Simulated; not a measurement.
# AlAs+ (quartet): B3LYP, BHLYP, wB97X-V over a scan of the distance Al1–As2, cc-pVDZ, part 2 of 3

Gaussian basis; cc-pVDZ, all electrons in the functionals.

## 13. BHLYP, 2.041 Å

Input file in.yaml:

```yaml
crystal:
  periodic: [false, false, false]
  atoms:
    - {symbol: Al, position_ang: [0.000000, 0.000000, 0.000000]}
    - {symbol: As, position_ang: [0.000000, 0.000000, 2.041000]}
basis:
  gaussian: {orbitals: cc-pVDZ}
total_charge: 1
magnetization: {spin_polarized: true, initial_magnetization: 3}
hamiltonian: {xc: {name: BHLYP}}
```

Run with:

```bash
> dft run in.yaml --threads 1 --pin off --events-out ev --progress --plain --max-ram 2393MiB
```

Log (excerpt; [...] marks lines left out):

```text
Functional definition: BHLYP
  name "BHLYP"
  cite "Becke, J. Chem. Phys. 98, 1372 (1993) doi:10.1063/1.464304"
  cite "Becke, Phys. Rev. A 38, 3098 (1988) doi:10.1103/PhysRevA.38.3098"
  cite "Lee, Yang & Parr, Phys. Rev. B 37, 785 (1988) doi:10.1103/PhysRevB.37.785"
[...]
511 factors; integrals over basis functions are off by at most 8.8e-4 eV
[...]
mean field -67426.83109487 eV, -2477.8903391890 hartree, gradient 5.4e-5 eV, S^2 3.755013; 0 other end points of the search recorded, 0 dependent functions left out
reference -67426.83121350 eV, -2477.8903435484 hartree; 24, 21 occupied and 21, 24 virtual orbitals, 511 factors
Total energy: -67426.83121350 eV, -2477.8903435484 hartree
```

It took 1.2 s on 1 thread of Arm Neoverse V2, shared host.

From the report: ⟨S²⟩ of the determinant 3.755 (pure quartet: 3.75).

## 14. BHLYP, 2.315 Å

in.yaml: that of step 13 with these lines changed.

```diff
@@ -4,3 +4,3 @@
     - {symbol: Al, position_ang: [0.000000, 0.000000, 0.000000]}
-    - {symbol: As, position_ang: [0.000000, 0.000000, 2.041000]}
+    - {symbol: As, position_ang: [0.000000, 0.000000, 2.315000]}
 basis:
```

The command is unchanged.

Log (excerpt; [...] marks lines left out):

```text
Functional definition: BHLYP
  name "BHLYP"
  cite "Becke, J. Chem. Phys. 98, 1372 (1993) doi:10.1063/1.464304"
  cite "Becke, Phys. Rev. A 38, 3098 (1988) doi:10.1103/PhysRevA.38.3098"
  cite "Lee, Yang & Parr, Phys. Rev. B 37, 785 (1988) doi:10.1103/PhysRevB.37.785"
[...]
511 factors; integrals over basis functions are off by at most 6.8e-4 eV
[...]
mean field -67428.05243017 eV, -2477.9352224334 hartree, gradient 2.7e-5 eV, S^2 3.760300; 0 other end points of the search recorded, 0 dependent functions left out
reference -67428.05255030 eV, -2477.9352268479 hartree; 24, 21 occupied and 21, 24 virtual orbitals, 511 factors
Total energy: -67428.05255030 eV, -2477.9352268479 hartree
```

Wall time 1.3 s (1 thread of Arm Neoverse V2, shared host).

From the report: ⟨S²⟩ of the determinant 3.760 (pure quartet: 3.75).

## 15. BHLYP, 2.582 Å

in.yaml: that of step 14 with these lines changed.

```diff
@@ -4,3 +4,3 @@
     - {symbol: Al, position_ang: [0.000000, 0.000000, 0.000000]}
-    - {symbol: As, position_ang: [0.000000, 0.000000, 2.315000]}
+    - {symbol: As, position_ang: [0.000000, 0.000000, 2.582200]}
 basis:
```

Same command.

Log (excerpt; [...] marks lines left out):

```text
Functional definition: BHLYP
  name "BHLYP"
  cite "Becke, J. Chem. Phys. 98, 1372 (1993) doi:10.1063/1.464304"
  cite "Becke, Phys. Rev. A 38, 3098 (1988) doi:10.1103/PhysRevA.38.3098"
  cite "Lee, Yang & Parr, Phys. Rev. B 37, 785 (1988) doi:10.1103/PhysRevB.37.785"
[...]
511 factors; integrals over basis functions are off by at most 7.8e-4 eV
[...]
mean field -67428.31745253 eV, -2477.9449618253 hartree, gradient 2.2e-5 eV, S^2 3.765591; 0 other end points of the search recorded, 0 dependent functions left out
reference -67428.31757466 eV, -2477.9449663136 hartree; 24, 21 occupied and 21, 24 virtual orbitals, 511 factors
Total energy: -67428.31757466 eV, -2477.9449663136 hartree
```

Run time: 1.3 s. Hardware: 1 thread of Arm Neoverse V2, shared host.

From the report: ⟨S²⟩ of the determinant 3.766 (pure quartet: 3.75).

## 16. BHLYP, 2.773 Å

in.yaml: that of step 15 with these lines changed.

```diff
@@ -4,3 +4,3 @@
     - {symbol: Al, position_ang: [0.000000, 0.000000, 0.000000]}
-    - {symbol: As, position_ang: [0.000000, 0.000000, 2.582200]}
+    - {symbol: As, position_ang: [0.000000, 0.000000, 2.773000]}
 basis:
```

Same command.

Log (excerpt; [...] marks lines left out):

```text
Functional definition: BHLYP
  name "BHLYP"
  cite "Becke, J. Chem. Phys. 98, 1372 (1993) doi:10.1063/1.464304"
  cite "Becke, Phys. Rev. A 38, 3098 (1988) doi:10.1103/PhysRevA.38.3098"
  cite "Lee, Yang & Parr, Phys. Rev. B 37, 785 (1988) doi:10.1103/PhysRevB.37.785"
[...]
511 factors; integrals over basis functions are off by at most 9.4e-4 eV
[...]
mean field -67428.32153233 eV, -2477.9451117553 hartree, gradient 1.7e-5 eV, S^2 3.766038; 0 other end points of the search recorded, 0 dependent functions left out
reference -67428.32165636 eV, -2477.9451163134 hartree; 24, 21 occupied and 21, 24 virtual orbitals, 511 factors
Total energy: -67428.32165636 eV, -2477.9451163134 hartree
```

It took 1.3 s on 1 thread of Arm Neoverse V2, shared host.

From the report: ⟨S²⟩ of the determinant 3.766 (pure quartet: 3.75).

From 2.582 Å: -0.4 kJ/mol.

## 17. BHLYP, 3.166 Å

in.yaml: that of step 16 with these lines changed.

```diff
@@ -4,3 +4,3 @@
     - {symbol: Al, position_ang: [0.000000, 0.000000, 0.000000]}
-    - {symbol: As, position_ang: [0.000000, 0.000000, 2.773000]}
+    - {symbol: As, position_ang: [0.000000, 0.000000, 3.166000]}
 basis:
```

Launched as before.

Log (excerpt; [...] marks lines left out):

```text
Functional definition: BHLYP
  name "BHLYP"
  cite "Becke, J. Chem. Phys. 98, 1372 (1993) doi:10.1063/1.464304"
  cite "Becke, Phys. Rev. A 38, 3098 (1988) doi:10.1103/PhysRevA.38.3098"
  cite "Lee, Yang & Parr, Phys. Rev. B 37, 785 (1988) doi:10.1103/PhysRevB.37.785"
[...]
511 factors; integrals over basis functions are off by at most 7.5e-4 eV
[...]
mean field -67428.20808070 eV, -2477.9409424847 hartree, gradient 1.7e-5 eV, S^2 3.759947; 0 other end points of the search recorded, 0 dependent functions left out
reference -67428.20820935 eV, -2477.9409472124 hartree; 24, 21 occupied and 21, 24 virtual orbitals, 511 factors
Total energy: -67428.20820935 eV, -2477.9409472124 hartree
```

It took 1.3 s on 1 thread of Arm Neoverse V2, shared host.

From the report: ⟨S²⟩ of the determinant 3.760 (pure quartet: 3.75).

From 2.582 Å: +10.6 kJ/mol.

## 18. BHLYP, 3.546 Å

in.yaml: that of step 17 with these lines changed.

```diff
@@ -4,3 +4,3 @@
     - {symbol: Al, position_ang: [0.000000, 0.000000, 0.000000]}
-    - {symbol: As, position_ang: [0.000000, 0.000000, 3.166000]}
+    - {symbol: As, position_ang: [0.000000, 0.000000, 3.546000]}
 basis:
```

Launched as before.

Log (excerpt; [...] marks lines left out):

```text
Functional definition: BHLYP
  name "BHLYP"
  cite "Becke, J. Chem. Phys. 98, 1372 (1993) doi:10.1063/1.464304"
  cite "Becke, Phys. Rev. A 38, 3098 (1988) doi:10.1103/PhysRevA.38.3098"
  cite "Lee, Yang & Parr, Phys. Rev. B 37, 785 (1988) doi:10.1103/PhysRevB.37.785"
[...]
511 factors; integrals over basis functions are off by at most 6.1e-4 eV
[...]
mean field -67428.08132234 eV, -2477.9362842009 hartree, gradient 1.8e-5 eV, S^2 3.754317; 0 other end points of the search recorded, 0 dependent functions left out
reference -67428.08145514 eV, -2477.9362890813 hartree; 24, 21 occupied and 21, 24 virtual orbitals, 511 factors
Total energy: -67428.08145514 eV, -2477.9362890813 hartree
```

It took 1.2 s on 1 thread of Arm Neoverse V2, shared host.

From the report: ⟨S²⟩ of the determinant 3.754 (pure quartet: 3.75).

From 2.582 Å: +22.8 kJ/mol.

## 19. BHLYP, 4.110 Å

in.yaml: that of step 18 with these lines changed.

```diff
@@ -4,3 +4,3 @@
     - {symbol: Al, position_ang: [0.000000, 0.000000, 0.000000]}
-    - {symbol: As, position_ang: [0.000000, 0.000000, 3.546000]}
+    - {symbol: As, position_ang: [0.000000, 0.000000, 4.110000]}
 basis:
```

The command is unchanged.

Log (excerpt; [...] marks lines left out):

```text
Functional definition: BHLYP
  name "BHLYP"
  cite "Becke, J. Chem. Phys. 98, 1372 (1993) doi:10.1063/1.464304"
  cite "Becke, Phys. Rev. A 38, 3098 (1988) doi:10.1103/PhysRevA.38.3098"
  cite "Lee, Yang & Parr, Phys. Rev. B 37, 785 (1988) doi:10.1103/PhysRevB.37.785"
[...]
511 factors; integrals over basis functions are off by at most 3.0e-4 eV
[...]
mean field -67427.93564226 eV, -2477.9309305566 hartree, gradient 7.7e-5 eV, S^2 3.751097; 0 other end points of the search recorded, 0 dependent functions left out
reference -67427.93578029 eV, -2477.9309356291 hartree; 24, 21 occupied and 21, 24 virtual orbitals, 511 factors
Total energy: -67427.93578029 eV, -2477.9309356291 hartree
```

It took 1.2 s on 1 thread of Arm Neoverse V2, shared host.

From the report: ⟨S²⟩ of the determinant 3.751 (pure quartet: 3.75).

From 2.582 Å: +36.8 kJ/mol.

## 20. BHLYP, 4.859 Å

in.yaml: that of step 19 with these lines changed.

```diff
@@ -4,3 +4,3 @@
     - {symbol: Al, position_ang: [0.000000, 0.000000, 0.000000]}
-    - {symbol: As, position_ang: [0.000000, 0.000000, 4.110000]}
+    - {symbol: As, position_ang: [0.000000, 0.000000, 4.859000]}
 basis:
```

Same command.

Log (excerpt; [...] marks lines left out):

```text
Functional definition: BHLYP
  name "BHLYP"
  cite "Becke, J. Chem. Phys. 98, 1372 (1993) doi:10.1063/1.464304"
  cite "Becke, Phys. Rev. A 38, 3098 (1988) doi:10.1103/PhysRevA.38.3098"
  cite "Lee, Yang & Parr, Phys. Rev. B 37, 785 (1988) doi:10.1103/PhysRevB.37.785"
[...]
511 factors; integrals over basis functions are off by at most 1.9e-4 eV
[...]
mean field -67427.82449774 eV, -2477.9268460709 hartree, gradient 2.4e-5 eV, S^2 3.750368; 0 other end points of the search recorded, 0 dependent functions left out
reference -67427.82464395 eV, -2477.9268514440 hartree; 24, 21 occupied and 21, 24 virtual orbitals, 511 factors
Total energy: -67427.82464395 eV, -2477.9268514440 hartree
```

Run time: 1.1 s. Hardware: 1 thread of Arm Neoverse V2, shared host.

From the report: ⟨S²⟩ of the determinant 3.750 (pure quartet: 3.75).

From 2.582 Å: +47.6 kJ/mol.

## 21. BHLYP, 5.712 Å

in.yaml: that of step 20 with these lines changed.

```diff
@@ -4,3 +4,3 @@
     - {symbol: Al, position_ang: [0.000000, 0.000000, 0.000000]}
-    - {symbol: As, position_ang: [0.000000, 0.000000, 4.859000]}
+    - {symbol: As, position_ang: [0.000000, 0.000000, 5.712000]}
 basis:
```

The command is unchanged.

Log (excerpt; [...] marks lines left out):

```text
Functional definition: BHLYP
  name "BHLYP"
  cite "Becke, J. Chem. Phys. 98, 1372 (1993) doi:10.1063/1.464304"
  cite "Becke, Phys. Rev. A 38, 3098 (1988) doi:10.1103/PhysRevA.38.3098"
  cite "Lee, Yang & Parr, Phys. Rev. B 37, 785 (1988) doi:10.1103/PhysRevB.37.785"
[...]
511 factors; integrals over basis functions are off by at most 2.5e-4 eV
[...]
mean field -67427.77294291 eV, -2477.9249514658 hartree, gradient 1.6e-5 eV, S^2 3.750301; 0 other end points of the search recorded, 0 dependent functions left out
reference -67427.77309664 eV, -2477.9249571154 hartree; 24, 21 occupied and 21, 24 virtual orbitals, 511 factors
Total energy: -67427.77309664 eV, -2477.9249571154 hartree
```

It took 1.1 s on 1 thread of Arm Neoverse V2, shared host.

From the report: ⟨S²⟩ of the determinant 3.750 (pure quartet: 3.75).

From 2.582 Å: +52.5 kJ/mol.

## 22. BHLYP, 6.912 Å

in.yaml: that of step 21 with these lines changed.

```diff
@@ -4,3 +4,3 @@
     - {symbol: Al, position_ang: [0.000000, 0.000000, 0.000000]}
-    - {symbol: As, position_ang: [0.000000, 0.000000, 5.712000]}
+    - {symbol: As, position_ang: [0.000000, 0.000000, 6.912000]}
 basis:
```

Same command.

Log (excerpt; [...] marks lines left out):

```text
Functional definition: BHLYP
  name "BHLYP"
  cite "Becke, J. Chem. Phys. 98, 1372 (1993) doi:10.1063/1.464304"
  cite "Becke, Phys. Rev. A 38, 3098 (1988) doi:10.1103/PhysRevA.38.3098"
  cite "Lee, Yang & Parr, Phys. Rev. B 37, 785 (1988) doi:10.1103/PhysRevB.37.785"
[...]
511 factors; integrals over basis functions are off by at most 8.8e-5 eV
[...]
mean field -67427.75370415 eV, -2477.9242444545 hartree, gradient 1.1e-5 eV, S^2 3.750297; 0 other end points of the search recorded, 0 dependent functions left out
reference -67427.75387022 eV, -2477.9242505574 hartree; 24, 21 occupied and 21, 24 virtual orbitals, 511 factors
Total energy: -67427.75387022 eV, -2477.9242505574 hartree
```

Run time: 1.1 s. Hardware: 1 thread of Arm Neoverse V2, shared host.

From the report: ⟨S²⟩ of the determinant 3.750 (pure quartet: 3.75).

From 2.582 Å: +54.4 kJ/mol.

## 23. BHLYP, 8.827 Å

in.yaml: that of step 22 with these lines changed.

```diff
@@ -4,3 +4,3 @@
     - {symbol: Al, position_ang: [0.000000, 0.000000, 0.000000]}
-    - {symbol: As, position_ang: [0.000000, 0.000000, 6.912000]}
+    - {symbol: As, position_ang: [0.000000, 0.000000, 8.827000]}
 basis:
```

Same command.

Log (excerpt; [...] marks lines left out):

```text
Functional definition: BHLYP
  name "BHLYP"
  cite "Becke, J. Chem. Phys. 98, 1372 (1993) doi:10.1063/1.464304"
  cite "Becke, Phys. Rev. A 38, 3098 (1988) doi:10.1103/PhysRevA.38.3098"
  cite "Lee, Yang & Parr, Phys. Rev. B 37, 785 (1988) doi:10.1103/PhysRevB.37.785"
[...]
511 factors; integrals over basis functions are off by at most 8.8e-5 eV
[...]
mean field -67427.74828584 eV, -2477.9240453354 hartree, gradient 9.8e-6 eV, S^2 3.750296; 2 other end points of the search recorded, 0 dependent functions left out
reference -67427.74847138 eV, -2477.9240521536 hartree; 24, 21 occupied and 21, 24 virtual orbitals, 511 factors
Total energy: -67427.74847138 eV, -2477.9240521536 hartree
```

It took 1.1 s on 1 thread of Arm Neoverse V2, shared host.

From the report: ⟨S²⟩ of the determinant 3.750 (pure quartet: 3.75).

From 2.582 Å: +54.9 kJ/mol.

## 24. wB97X-V, 2.041 Å

Input file in.yaml:

```yaml
crystal:
  periodic: [false, false, false]
  atoms:
    - {symbol: Al, position_ang: [0.000000, 0.000000, 0.000000]}
    - {symbol: As, position_ang: [0.000000, 0.000000, 2.041000]}
basis:
  gaussian: {orbitals: cc-pVDZ}
total_charge: 1
magnetization: {spin_polarized: true, initial_magnetization: 3}
hamiltonian: {xc: {name: wB97X-V}}
```

Same command.

Log (excerpt; [...] marks lines left out):

```text
Functional definition: wB97X-V
  name "wB97X-V"
  cite "Mardirossian & Head-Gordon, Phys. Chem. Chem. Phys. 16, 9904 (2014) doi:10.1039/C3CP54374A"
  cite "Becke, J. Chem. Phys. 107, 8554 (1997) doi:10.1063/1.475007"
  cite "Vydrov & Van Voorhis, J. Chem. Phys. 133, 244103 (2010) doi:10.1063/1.3521275"
[...]
      + integral(e_c_pw_opposite_spin*poly(b97_u_opposite, cos0, cos1)) + vv10(b, c)
511 factors; integrals over basis functions are off by at most 8.8e-4 eV
144 factors; integrals over basis functions are off by at most 1.1e-5 eV
[...]
mean field -67419.90119086 eV, -2477.6356699139 hartree, gradient 1.9e-5 eV, S^2 3.754734; 0 other end points of the search recorded, 0 dependent functions left out
reference -67419.90119185 eV, -2477.6356699503 hartree; 24, 21 occupied and 21, 24 virtual orbitals, 511 factors
Total energy: -67419.90119185 eV, -2477.6356699503 hartree
```

Wall time 4 s (1 thread of Arm Neoverse V2, shared host).

From the report: ⟨S²⟩ of the determinant 3.755 (pure quartet: 3.75).

## 25. wB97X-V, 2.315 Å

in.yaml: that of step 24 with these lines changed.

```diff
@@ -4,3 +4,3 @@
     - {symbol: Al, position_ang: [0.000000, 0.000000, 0.000000]}
-    - {symbol: As, position_ang: [0.000000, 0.000000, 2.041000]}
+    - {symbol: As, position_ang: [0.000000, 0.000000, 2.315000]}
 basis:
```

Same command.

Log (excerpt; [...] marks lines left out):

```text
Functional definition: wB97X-V
  name "wB97X-V"
  cite "Mardirossian & Head-Gordon, Phys. Chem. Chem. Phys. 16, 9904 (2014) doi:10.1039/C3CP54374A"
  cite "Becke, J. Chem. Phys. 107, 8554 (1997) doi:10.1063/1.475007"
  cite "Vydrov & Van Voorhis, J. Chem. Phys. 133, 244103 (2010) doi:10.1063/1.3521275"
[...]
      + integral(e_c_pw_opposite_spin*poly(b97_u_opposite, cos0, cos1)) + vv10(b, c)
511 factors; integrals over basis functions are off by at most 6.8e-4 eV
145 factors; integrals over basis functions are off by at most 9.0e-6 eV
[...]
mean field -67421.08895148 eV, -2477.6793193113 hartree, gradient 5.2e-5 eV, S^2 3.760359; 0 other end points of the search recorded, 0 dependent functions left out
reference -67421.08895233 eV, -2477.6793193427 hartree; 24, 21 occupied and 21, 24 virtual orbitals, 511 factors
Total energy: -67421.08895233 eV, -2477.6793193427 hartree
```

Wall time 4 s (1 thread of Arm Neoverse V2, shared host).

From the report: ⟨S²⟩ of the determinant 3.760 (pure quartet: 3.75).

(Continued in part 3 of 3.)
